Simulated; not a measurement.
# ZnSeO3: one candidate of a structure search, part 3 of 3

The task: take a trial cell of ZnSeO3 to zero force and stress.

DFT PBE, scalar-relativistic, plane waves, PAW. The steps go on from the part before.

### Step 6. Relaxation on the finer mesh

The end of the coarse run is made exact in the group found at a tolerance of 0.06 Å and reduced to its primitive cell.

input.yaml

```yaml
crystal:
  lattice:
    - [3.8479241878, 0.0, 0.0]
    - [0.0, 3.8479241878, 0.0]
    - [0.0, 0.0, 3.8479241878]
  atoms:
    - { symbol: Zn, position: [0.5, 0.5, 0.5] }
    - { symbol: Se, position: [0.0, 0.0, 0.0] }
    - { symbol: O, position: [0.0, 0.5, 0.5] }
    - { symbol: O, position: [0.5, 0.5, 0.0] }
    - { symbol: O, position: [0.5, 0.0, 0.5] }
basis:
  ecutwfc: 420
kpoints:
  mp_grid: { grid: [10, 10, 10] }
hamiltonian:
  xc: pbe
scf:
  occupations: { method: gaussian, width: 0.1 }
output:
  forces: true
  stress: true
  eigenvalues: true
  write_density: true
  write_potential: true
  elf: true
  volumetric_format: npy
relax:
  adjacent_minimum: "off"
  f_tol: 0.01
  max_steps: 80
  cell: { stress_tol: 0.05 }
```

Command:

```sh
> dft run input.yaml --threads 1 --pin off --max-ram 2560MiB --backend cpu --events-out ev --progress --plain --runs-dir out
```

Log:

```text
Warning: RAYON_NUM_THREADS=1 ignored (pool sized by the plan → 1); use --threads N
Engine: dft, x86_64-unknown-linux-gnu
Pseudopotentials: kind: paw
Pseudopotential: Zn, paw, valence charge 12, recommended cutoff 420 eV (normal), Zn.paw
Pseudopotential: Se, paw, valence charge 16, recommended cutoff 420 eV (normal), Se.paw
Pseudopotential: O, paw, valence charge 6, recommended cutoff 420 eV (normal), O.paw
Functional definition: PBE
  parameter kappa = 0.804
  parameter beta = 0.06672455060314922
  exchange = pbe_x(kappa = kappa, mu = beta*pi^2/3)
  correlation = pbe_c(beta = beta)
Crystal: 5 atoms, lattice volume = 56.974 Å³
Basis set: ecut = 420 eV, 1141 PW (Γ), exchange–correlation on 54×54×54 points (8 copies of the dense FFT grid, shifted against one another)
Bands: 28, of which v1, the nominal top of the filled ones, is band 23 counted from 1 (22 counted from 0)
Symmetry: 48 space group operations
Space group: Pm-3m (ITA 221), of the structure as read, at distance tolerance 3.8e-5 Å
k-points: 56 of 1000
Non-local potential: Zn, projectors of the file, l = 0: 2, l = 1: 2, l = 2: 3, l = 3: 1
Non-local potential: Se, projectors of the file, l = 0: 2, l = 1: 2, l = 2: 3, l = 3: 1
Non-local potential: O, projectors of the file, l = 0: 2, l = 1: 2, l = 2: 1
PAW form: soft (Blöchl's): semilocal exchange-correlation on the pseudo side does not see the compensation charge
PAW one-centre angular grid: Zn, 590 points (default); XC on 64 Gauss nodes
PAW one-centre angular grid: Se, 590 points (default); XC on 64 Gauss nodes
PAW one-centre angular grid: O, 110 points (default); XC on 64 Gauss nodes
Initial density: superposition of atomic densities (neutral atoms: chi_scale 0, normalization atom), corrected by the library's trained network
Initial wavefunctions: pseudopotential atomic-orbital guess
Functional: x = pbe(κ = 0.804, μ = 0.2195149727645171), c = pbe(β = 0.06672455060314922)
SCF iter   1: F=—  HF=-10482.002805 eV  |F-HF|=—  |Δ(HF+E_count)|=         —  Δρ=7.57e-3  dr2=4.58e-2  ethr=1.77e-3  ⟨swp⟩=5.4  Hψ=6876  notcnv=0
preconditioner: auto → Kerker (q_TF=auto, 2.633 Å⁻¹)  [metal: Δε(μ)=0.042 eV  Ē_g=11.232 eV  σ=0.100 eV  W_gap=0.23  n_scr=18 (ndim 8)  ℏωp=29.5 eV  f_vac=0.000  D(μ)=3.52/eV (n_scr^D=32)]
SCF iter   2: F=—  HF=-10481.998755 eV  |F-HF|=—  |Δ(HF+E_count)|=   4.05e-3  Δρ=3.79e-3  dr2=1.37e-2  ethr=9.95e-5  ⟨swp⟩=1.0  Hψ=2016  notcnv=0
SCF iter   3: F=—  HF=-10481.996976 eV  |F-HF|=—  |Δ(HF+E_count)|=   1.78e-3  Δρ=6.25e-4  dr2=5.45e-4  ethr=2.97e-5  ⟨swp⟩=1.0  Hψ=1538  notcnv=0
SCF iter   4: F=—  HF=-10481.996891 eV  |F-HF|=—  |Δ(HF+E_count)|=   8.59e-5  Δρ=2.52e-4  dr2=2.88e-5  ethr=1.18e-6  ⟨swp⟩=2.0  Hψ=2302  notcnv=0
SCF iter   5: F=—  HF=-10481.996866 eV  |F-HF|=—  |Δ(HF+E_count)|=   2.49e-5  Δρ=1.07e-4  dr2=8.46e-6  ethr=6.25e-8  ⟨swp⟩=2.0  Hψ=2743  notcnv=0
SCF iter   6: F=—  HF=-10481.996866 eV  |F-HF|=—  |Δ(HF+E_count)|=   3.92e-7  Δρ=4.68e-5  dr2=5.89e-7  ethr=1.84e-8  ⟨swp⟩=2.1  Hψ=2033  notcnv=0
SCF iter   7: F=—  HF=-10481.996866 eV  |F-HF|=—  |Δ(HF+E_count)|=   8.96e-8  Δρ=1.46e-5  dr2=1.53e-7  ethr=2.17e-10  ⟨swp⟩=10.2  Hψ=13353  notcnv=0
SCF iter   8: F=-10481.996866 eV  HF=-10481.996866 eV  |F-HF|=5.09e-9  |Δ(HF+E_count)|=   4.73e-8  Δρ=7.17e-6  dr2=2.60e-8  ethr=2.17e-10  ⟨swp⟩=7.9  Hψ=9424  notcnv=0
SCF 1 converged in 8 iterations: F = -10481.996866 eV  dr2 = 2.60e-8
relax step   1: F+E_penalty+E_count = -10481.99686597 eV  Δ(F+E_penalty+E_count) = +0.000e0 eV  max|allowed force component| = 5.406e-29 eV/Å  Δτ_max = 0.0000 Å  P = -0.320 GPa  Ω = 56.974 Å³  (8 SCF iters, dr2 threshold 1.00e-7 eV, accepted)
Crystal: 5 atoms, lattice volume = 56.896 Å³
Initial density: handed on by an earlier stage of this run
Initial wavefunctions: those handed on with the density
iter 1 solved again at ethr=1.87e-7 eV; its pass at ethr=3.10e-3 eV (dr2=8.61e-5 eV) is discarded
SCF iter   1: F=—  HF=-10481.997368 eV  |F-HF|=—  |Δ(HF+E_count)|=         —  Δρ=3.18e-4  dr2=8.34e-5  ethr=1.87e-7  ⟨swp⟩=2.0  Hψ=6469  notcnv=0
preconditioner: auto → Kerker (q_TF=auto, 2.633 Å⁻¹)  [metal: Δε(μ)=0.010 eV  Ē_g=11.259 eV  σ=0.100 eV  W_gap=0.05  n_scr=18 (ndim 8)  ℏωp=29.5 eV  f_vac=0.000  D(μ)=3.29/eV (n_scr^D=26)]
SCF iter   2: F=—  HF=-10481.997337 eV  |F-HF|=—  |Δ(HF+E_count)|=   3.15e-5  Δρ=1.47e-4  dr2=2.06e-5  ethr=1.81e-7  ⟨swp⟩=1.0  Hψ=1568  notcnv=0
SCF iter   3: F=—  HF=-10481.997335 eV  |F-HF|=—  |Δ(HF+E_count)|=   2.10e-6  Δρ=4.86e-5  dr2=2.38e-6  ethr=4.49e-8  ⟨swp⟩=1.5  Hψ=1964  notcnv=0
iter 4 did not close the SCF: its close was put off for the readings that it lacked (scf_convergence_deferred on its scf_iter line)
SCF iter   4: F=-10481.997334 eV  HF=-10481.997334 eV  |F-HF|=8.92e-8  |Δ(HF+E_count)|=   3.63e-7  Δρ=1.50e-5  dr2=1.73e-7  ethr=5.17e-9  ⟨swp⟩=2.0  Hψ=1797  notcnv=0
iter 5 did not close the SCF: its close was put off for the readings that it lacked (scf_convergence_deferred on its scf_iter line)
SCF iter   5: F=-10481.997334 eV  HF=-10481.997334 eV  |F-HF|=4.53e-10  |Δ(HF+E_count)|=   1.50e-8  Δρ=3.48e-6  dr2=7.83e-9  ethr=3.76e-10  ⟨swp⟩=1.6  Hψ=2100  notcnv=0
SCF iter   6: F=-10481.997334 eV  HF=-10481.997334 eV  |F-HF|=5.24e-10  |Δ(HF+E_count)|=   1.34e-9  Δρ=1.39e-6  dr2=9.79e-10  ethr=1.70e-11  ⟨swp⟩=5.0  Hψ=8798  notcnv=0
SCF 2 converged in 6 iterations: F = -10481.997334 eV  dr2 = 9.79e-10
relax step   2: F+E_penalty+E_count = -10481.99733432 eV  Δ(F+E_penalty+E_count) = -4.684e-4 eV  max|allowed force component| = 5.759e-30 eV/Å  Δτ_max = 0.0000 Å  P = -0.126 GPa  Ω = 56.896 Å³  energy of the carried Pulay correction = +3.585e-4 eV  (6 SCF iters, dr2 threshold 2.56e-7 eV, accepted)
Crystal: 5 atoms, lattice volume = 56.844 Å³
iter 1 solved again at ethr=8.22e-8 eV; its pass at ethr=3.10e-3 eV (dr2=3.78e-5 eV) is discarded
SCF iter   1: F=—  HF=-10481.997617 eV  |F-HF|=—  |Δ(HF+E_count)|=         —  Δρ=2.13e-4  dr2=3.66e-5  ethr=8.22e-8  ⟨swp⟩=2.0  Hψ=6472  notcnv=0
preconditioner: auto → Kerker (q_TF=auto, 2.634 Å⁻¹)  [metal: Δε(μ)=0.009 eV  Ē_g=11.266 eV  σ=0.100 eV  W_gap=0.05  n_scr=18 (ndim 8)  ℏωp=29.6 eV  f_vac=0.000  D(μ)=3.28/eV (n_scr^D=26)]
SCF iter   2: F=—  HF=-10481.997588 eV  |F-HF|=—  |Δ(HF+E_count)|=   2.88e-5  Δρ=9.57e-5  dr2=8.53e-6  ethr=7.95e-8  ⟨swp⟩=2.1  Hψ=1943  notcnv=0
SCF iter   3: F=—  HF=-10481.997587 eV  |F-HF|=—  |Δ(HF+E_count)|=   8.42e-7  Δρ=3.48e-5  dr2=1.24e-6  ethr=1.85e-8  ⟨swp⟩=2.0  Hψ=2168  notcnv=0
SCF iter   4: F=—  HF=-10481.997587 eV  |F-HF|=—  |Δ(HF+E_count)|=   1.87e-7  Δρ=9.91e-6  dr2=8.74e-8  ethr=2.68e-9  ⟨swp⟩=2.0  Hψ=1747  notcnv=0
iter 5 did not close the SCF: its close was put off for the readings that it lacked (scf_convergence_deferred on its scf_iter line)
SCF iter   5: F=-10481.997587 eV  HF=-10481.997587 eV  |F-HF|=9.37e-10  |Δ(HF+E_count)|=   7.84e-9  Δρ=2.53e-6  dr2=4.61e-9  ethr=1.90e-10  ⟨swp⟩=1.0  Hψ=1570  notcnv=0
SCF iter   6: F=-10481.997587 eV  HF=-10481.997587 eV  |F-HF|=1.24e-10  |Δ(HF+E_count)|=  2.42e-10  Δρ=9.26e-7  dr2=4.45e-10  ethr=1.00e-11  ⟨swp⟩=4.9  Hψ=8640  notcnv=0
SCF 3 converged in 6 iterations: F = -10481.997587 eV  dr2 = 4.45e-10
relax step   3: F+E_penalty+E_count = -10481.99758699 eV  Δ(F+E_penalty+E_count) = -2.527e-4 eV  max|allowed force component| = 4.286e-30 eV/Å  Δτ_max = 0.0000 Å  P = +0.000 GPa  Ω = 56.844 Å³  energy of the carried Pulay correction = +5.912e-4 eV  (6 SCF iters, dr2 threshold 3.97e-8 eV, accepted)
Initial wavefunctions: pseudopotential atomic-orbital guess (no wavefunctions were taken with the density)
iter 1 solved again at ethr=1.07e-8 eV; its pass at ethr=3.10e-3 eV (dr2=4.92e-6 eV) is discarded
SCF iter   1: F=—  HF=-10481.996846 eV  |F-HF|=—  |Δ(HF+E_count)|=         —  Δρ=3.39e-5  dr2=1.36e-7  ethr=1.07e-8  ⟨swp⟩=3.1  Hψ=11123  notcnv=0
preconditioner: auto → Kerker (q_TF=auto, 2.634 Å⁻¹)  [metal: Δε(μ)=0.009 eV  Ē_g=11.265 eV  σ=0.100 eV  W_gap=0.05  n_scr=18 (ndim 8)  ℏωp=29.6 eV  f_vac=0.000  D(μ)=3.28/eV (n_scr^D=26)]
SCF iter   2: F=—  HF=-10481.996821 eV  |F-HF|=—  |Δ(HF+E_count)|=   2.52e-5  Δρ=2.37e-5  dr2=1.23e-7  ethr=2.96e-10  ⟨swp⟩=2.7  Hψ=2885  notcnv=0
SCF iter   3: F=—  HF=-10481.996821 eV  |F-HF|=—  |Δ(HF+E_count)|=   7.12e-9  Δρ=1.35e-5  dr2=3.23e-8  ethr=2.68e-10  ⟨swp⟩=1.6  Hψ=1606  notcnv=0
SCF iter   4: F=—  HF=-10481.996821 eV  |F-HF|=—  |Δ(HF+E_count)|=   1.41e-8  Δρ=1.92e-6  dr2=1.62e-9  ethr=7.02e-11  ⟨swp⟩=2.4  Hψ=2269  notcnv=0
SCF iter   5: F=—  HF=-10481.996821 eV  |F-HF|=—  |Δ(HF+E_count)|=  2.18e-10  Δρ=6.42e-7  dr2=7.91e-11  ethr=3.53e-12  ⟨swp⟩=2.1  Hψ=2505  notcnv=0
SCF iter   6: F=—  HF=-10481.996821 eV  |F-HF|=—  |Δ(HF+E_count)|=  1.58e-10  Δρ=4.08e-7  dr2=5.28e-11  ethr=1.00e-12  ⟨swp⟩=5.2  Hψ=6961  notcnv=0
SCF iter   7: F=-10481.996821 eV  HF=-10481.996821 eV  |F-HF|=9.09e-12  |Δ(HF+E_count)|=  1.82e-12  Δρ=1.77e-7  dr2=9.74e-12  ethr=1.00e-12  ⟨swp⟩=5.2  Hψ=6288  notcnv=0
SCF 4 converged in 7 iterations: F = -10481.996821 eV  dr2 = 9.74e-12
relax step   4: F+E_penalty+E_count = -10481.99682080 eV  Δ(F+E_penalty+E_count) = +7.662e-4 eV  max|allowed force component| = 1.015e-29 eV/Å  Δτ_max = 0.0000 Å  P = -0.017 GPa  Ω = 56.844 Å³  stress off target by 1.67e-2 GPa  SCF on the basis re-selected at this cell (its energy is not comparable with the rows above)  (7 SCF iters)
basis re-selected at this cell: Δ(F+E_penalty+E_count) = +7.662e-4 eV, ΔP = -0.017 GPa vs the last step (what re-selecting the basis moved, of the pressure what is left beyond the Pulay correction that the steps carried, after the strain that the cell walked since its last selection, with what the two solves' SCF thresholds leave and, on support functions, any second-order correction that the steps lacked; it is no measure of the basis error at this ecutwfc). This SCF's stress stands 1.67e-2 GPa from its target on what of the cell is left free (relax.cell.stress_tol is 5.00e-2 GPa) and its largest allowed force component is 1.02e-29 eV/Å (relax.f_tol is 1.00e-2 eV/Å): within both
SCF converged after 7 iterations
Free energy (F): -10481.996821 eV
Harris-Foulkes:  -10481.996821 eV  (|F-HF|=9.09e-12)
Internal energy: -10481.980440 eV  (E = F + TS)
E sigma→0 (E₀):  -10481.988631 eV
Entropy (-TS):   -0.016381 eV (-3.276 meV/atom)
Fermi energy:    8.432657 eV
--- Per-component energies (eV) ---
  E_band       = -340.872823
  E_kinetic    = 759.621677
  E_local      = -4485.594795  (includes V_loc(G=0)·N_el)
  E_nonlocal   = 165.137962
  E_hartree    = 1962.884248
  E_xc         = -457.424202
  E_vxc        = -425.834871  (∫ρ·V_xc dr)
  E_paw        = -4209.532941  (= ΣΔE_a)
  E_vpaw       = -279.977276  (= ΣTr[D̂ρ^β])
  E_aug_tail   = 0.006190  (compensation charges beyond the density's cutoff)
  E_ewald      = -4217.078580
  E_smearing   = -0.016381  (= −TS)
  E_closure    = 0.000000  (closes the sum)
  Σ components = -10481.996821   (vs F -10481.996821, Δ=0.00e0)
--- Forces (eV/Å), atoms counted from 1 ---
  atom   1  Zn     0.00000000     0.00000000     0.00000000
  atom   2  Se     0.00000000     0.00000000     0.00000000
  atom   3  O      0.00000000    -0.00000000    -0.00000000
  atom   4  O      0.00000000    -0.00000000    -0.00000000
  atom   5  O      0.00000000    -0.00000000    -0.00000000
  max |Σ_I F_I| component: 9.73e-30 eV/Å
--- Stress (GPa, compression-positive) ---
       -0.016701       0.000000      -0.000000
        0.000000      -0.016701       0.000000
       -0.000000       0.000000      -0.016701
  P = ⅓ Tr σ = -0.0167 GPa (-0.167 kbar)
--- Band table (eV; the first three rows and the last of 56) ---
  k-point 0: bands = ["-40.9494", "-40.9494", "-40.9479", "-40.9479", "-40.9479", "-10.4726", "-8.3302", "-8.3302", "-3.7374", "2.8386", "2.8386", "2.8386", "3.0638", "3.0638", "3.0638", "3.5580", "3.5580", "6.5365", "6.5365", "6.5365", "7.0263", "7.0263", "7.0263", "10.2115", "10.2115", "10.2115", "15.1059", "17.1558"]
  k-point 1: bands = ["-40.9494", "-40.9494", "-40.9479", "-40.9479", "-40.9479", "-10.4206", "-8.3602", "-8.3271", "-3.7893", "2.7024", "2.7383", "2.7383", "2.8392", "3.2086", "3.2086", "3.5582", "3.9194", "6.5107", "6.5107", "6.5930", "6.9719", "7.0209", "7.0209", "9.9633", "10.1284", "10.1284", "15.3385", "17.3209"]
  k-point 2: bands = ["-40.9494", "-40.9493", "-40.9479", "-40.9479", "-40.9479", "-10.2705", "-8.4559", "-8.3190", "-3.9150", "2.1740", "2.6085", "2.6085", "2.8406", "3.4678", "3.4678", "3.5589", "4.4912", "6.3978", "6.3978", "6.7243", "6.8328", "7.0369", "7.0369", "9.3334", "9.9196", "9.9196", "15.9724", "17.7660"]
  k-point 55: bands = ["-40.9488", "-40.9488", "-40.9481", "-40.9481", "-40.9481", "-8.6417", "-8.6417", "-8.6417", "-4.0954", "1.0535", "1.3070", "1.3070", "1.4944", "1.4944", "1.4944", "4.3291", "4.3291", "4.3291", "8.0922", "8.0922", "8.0922", "9.2948", "9.2948", "10.5193", "10.5193", "10.5193", "18.0625", "18.0625"]
--- Relaxed structure (3 steps of the walk, 3 accepted, 1 SCFs on fresh bases) ---
  F+E_penalty+E_count = -10481.99682080 eV   max|allowed force component| = 1.015e-29 eV/Å   (the final SCF, on the basis selected at the relaxed cell)
  cell:  # Å, volume = 56.8444 Å³
    - [3.844996231414348, 3.851859888774472e-34, 0.0]
    - [3.209883240645393e-34, 3.844996231414348, -2.5679065925163143e-34]
    - [0.0, -2.5679065925163143e-34, 3.844996231414348]
  atoms:
    - { symbol: Zn, position: [0.5, 0.5, 0.5] }
    - { symbol: Se, position: [-1.1887145885661974e-35, 6.67348540992039e-36, 9.384588857405432e-37] }
    - { symbol: O, position: [3.347170025820886e-35, 0.5, 0.5] }
    - { symbol: O, position: [0.5, 0.5, -1.66837135242594e-36] }
    - { symbol: O, position: [0.5, -1.3659790448137847e-35, 0.5] }
```

Wall time 52 s (1 thread of Intel Xeon at 2.50GHz (Skylake/Cascade Lake), shared host); peak memory 0.42 GiB.

Step by step:

| step | energy from step 1 (eV/cell) | largest force component (eV/Å) | pressure (GPa) | volume (Å³) |
| --- | --- | --- | --- | --- |
| 1 | 0.0000 | 0.0000 | -0.32 | 56.97 |
| 2 | -0.0005 | 0.0000 | -0.13 | 56.90 |
| 3 | -0.0007 | 0.0000 | 0.00 | 56.84 |
| 4 | 0.0000 | 0.0000 | -0.02 | 56.84 |

Step 1 is the start. Step 4 repeats the geometry before it on a plane-wave basis chosen anew for that cell, so its energy need not be comparable with the rows above.

|  | before | after | change |
| --- | --- | --- | --- |
| a (Å) | 3.848 | 3.845 | -0.1 % |
| b (Å) | 3.848 | 3.845 | -0.1 % |
| c (Å) | 3.848 | 3.845 | -0.1 % |
| volume (Å³/atom) | 11.39 | 11.37 | -0.2 % |
| shortest distance (Å) | 1.924 | 1.922 | -0.1 % |
| space group (0.01 Å) | Pm-3m | Pm-3m | same |

The run keeps the 48 symmetry operations of the start, so it could not have lowered the symmetry.

Density in a lattice plane of the grid's cell (edges 3.84 and 3.84 Å, at 0.500 of the third edge), which holds Zn and O.

Values in e/Å³, 12 rows by 12 columns:
```
 0.06  0.06  0.10  0.26  1.11  3.52  5.34  3.52  1.11  0.26  0.10  0.06
 0.11  0.10  0.10  0.17  0.50  1.21  1.81  1.21  0.50  0.17  0.10  0.10
 0.33  0.26  0.17  0.16  0.28  0.51  0.68  0.51  0.28  0.16  0.17  0.26
 1.64  1.11  0.50  0.28  0.47  1.14  1.85  1.14  0.47  0.28  0.50  1.11
 5.36  3.52  1.21  0.51  1.14  6.71 16.67  6.71  1.14  0.51  1.21  3.52
 7.64  5.34  1.81  0.68  1.85 16.67 45.75 16.67  1.85  0.68  1.81  5.34
 5.36  3.52  1.21  0.51  1.14  6.71 16.67  6.71  1.14  0.51  1.21  3.52
 1.64  1.11  0.50  0.28  0.47  1.14  1.85  1.14  0.47  0.28  0.50  1.11
 0.33  0.26  0.17  0.16  0.28  0.51  0.68  0.51  0.28  0.16  0.17  0.26
 0.11  0.10  0.10  0.17  0.50  1.21  1.81  1.21  0.50  0.17  0.10  0.10
 0.06  0.06  0.10  0.26  1.11  3.52  5.34  3.52  1.11  0.26  0.10  0.06
 0.05  0.06  0.11  0.33  1.64  5.36  7.64  5.36  1.64  0.33  0.11  0.06
```
Columns run along the first of these edges and rows up along the second, over one cell in 12 and 12 even steps from the bottom left corner. Atoms in the plane (fractional): Zn at (0.50, 0.50), O at (0.00, 0.50), O at (0.50, 1.00).

ELF in the same plane.

Ten even steps from '0' (0.00) to '9' (0.83):
```
000013689986568998631000
000001479999899997410000
000001247899999874210000
221100124567776542100112
664311011223332211011346
998642111111111111124689
999874111110001111147899
899985211000000011258999
568996321000000012369986
357997321000000012379975
568996321000000012369986
899985211000000011258999
999874111110001111147899
998642111111111111124689
664311011223332211011346
221100124567776542100112
000001247899999874210000
000001479999899997410000
000013689986568998631000
000013689975357998631000
```
Columns run along the first of these edges and rows up along the second, over one cell in 24 and 20 even steps from the bottom left corner. Atoms in the plane (fractional): Zn at (0.50, 0.50), O at (0.00, 0.50), O at (0.50, 1.00).

Both are smooth fields of the valence electrons: close to the nuclei they are not physical.

The highest ELF values outside the cores: 0.83 in the shell around O, 0.6 Å from O; 0.79 in the shell around Se, 0.8 Å from Se.

### Step 7. Changed: ecutrho_ratio 6, mp_grid.grid [12, 12, 12], scf.algorithm density_mixing

input.yaml

```yaml
crystal:
  lattice:
    - [3.8449962314, 0.0, 0.0]
    - [0.0, 3.8449962314, 0.0]
    - [0.0, 0.0, 3.8449962314]
  atoms:
    - { symbol: Zn, position: [0.5, 0.5, 0.5] }
    - { symbol: Se, position: [0.0, 0.0, 0.0] }
    - { symbol: O, position: [0.0, 0.5, 0.5] }
    - { symbol: O, position: [0.5, 0.5, 0.0] }
    - { symbol: O, position: [0.5, 0.0, 0.5] }
basis:
  ecutwfc: 420
  ecutrho_ratio: 6
kpoints:
  mp_grid: { grid: [12, 12, 12] }
hamiltonian:
  xc: pbe
scf:
  occupations: { method: gaussian, width: 0.1 }
  algorithm: density_mixing
output:
  forces: true
  eigenvalues: true
  stress: true
```

Command:

```sh
> dft run input.yaml --threads 1 --pin off --max-ram 2560MiB --backend cpu --events-out ev --progress --plain --runs-dir out
```

Log (excerpt; [...] marks lines left out):

```text
Warning: RAYON_NUM_THREADS=1 ignored (pool sized by the plan → 1); use --threads N
[...]
[... 5 set-up lines as earlier in the session ...]
[...]
Crystal: 5 atoms, lattice volume = 56.844 Å³
[...]
  atom   2  Se    -0.00000000    -0.00000000    -0.00000000
  atom   3  O      0.00000000    -0.00000000    -0.00000000
  atom   4  O      0.00000000     0.00000000     0.00000000
  atom   5  O     -0.00000000    -0.00000000    -0.00000000
[...]
--- Stress (GPa, compression-positive) ---
       -0.033445       0.000000       0.000000
       -0.000000      -0.033445       0.000000
        0.000000       0.000000      -0.033445
  P = ⅓ Tr σ = -0.0334 GPa (-0.334 kbar)
--- Band table (eV; the first three rows and the last of 84) ---
[... band rows left out ...]
[...]
```

It took 18 s on 1 thread of Intel Xeon at 2.50GHz (Skylake/Cascade Lake), shared host; peak memory 0.44 GiB.

```tsv
run	ending	energy change	pressure (GPa)	gap (eV)	force (eV/Å)	cycles	time
step 6	converged	0	0.0	0.00	0.00	-	52 s
variant	converged	-1.7 meV/atom	0.0	0.00	0.00	8	18 s
```

Changing the numerical grids, k-point mesh and solver moves the energy by -1.7 meV/atom. The mesh and an integration grid changed together, so this run can't say which moved the energy.

### Step 8. Results

What follows sums up all 3 parts. Changes of volume or cell count from the first structure of part 1.

| quantity | value |
| --- | --- |
| symmetry at the end (tolerance 0.05 Å) | space group Pm-3m (No. 221) |
| conventional cell | a = 3.845 Å, b = 3.845 Å, c = 3.845 Å, α = 90.00°, β = 90.00°, γ = 90.00° |
| volume | 11.37 Å³/atom |
| energy over the elements (uncorrected; H, N, O, F and Cl as molecules) | +0.21 eV/atom |
| gap on the mesh | none (metal) |

In words: The space group Pm-3m (No. 221) is kept, and the volume per atom shrinks by 23.6 % from the first guess. The formation energy is positive, so the separate elements lie lower. No finished test with a distortion of lower symmetry is shown, so the end may be a saddle point. Some metallic runs here have no spin polarisation while others do; where cell and settings agree, the difference is what magnetism gains. Other magnetic orders were not searched.
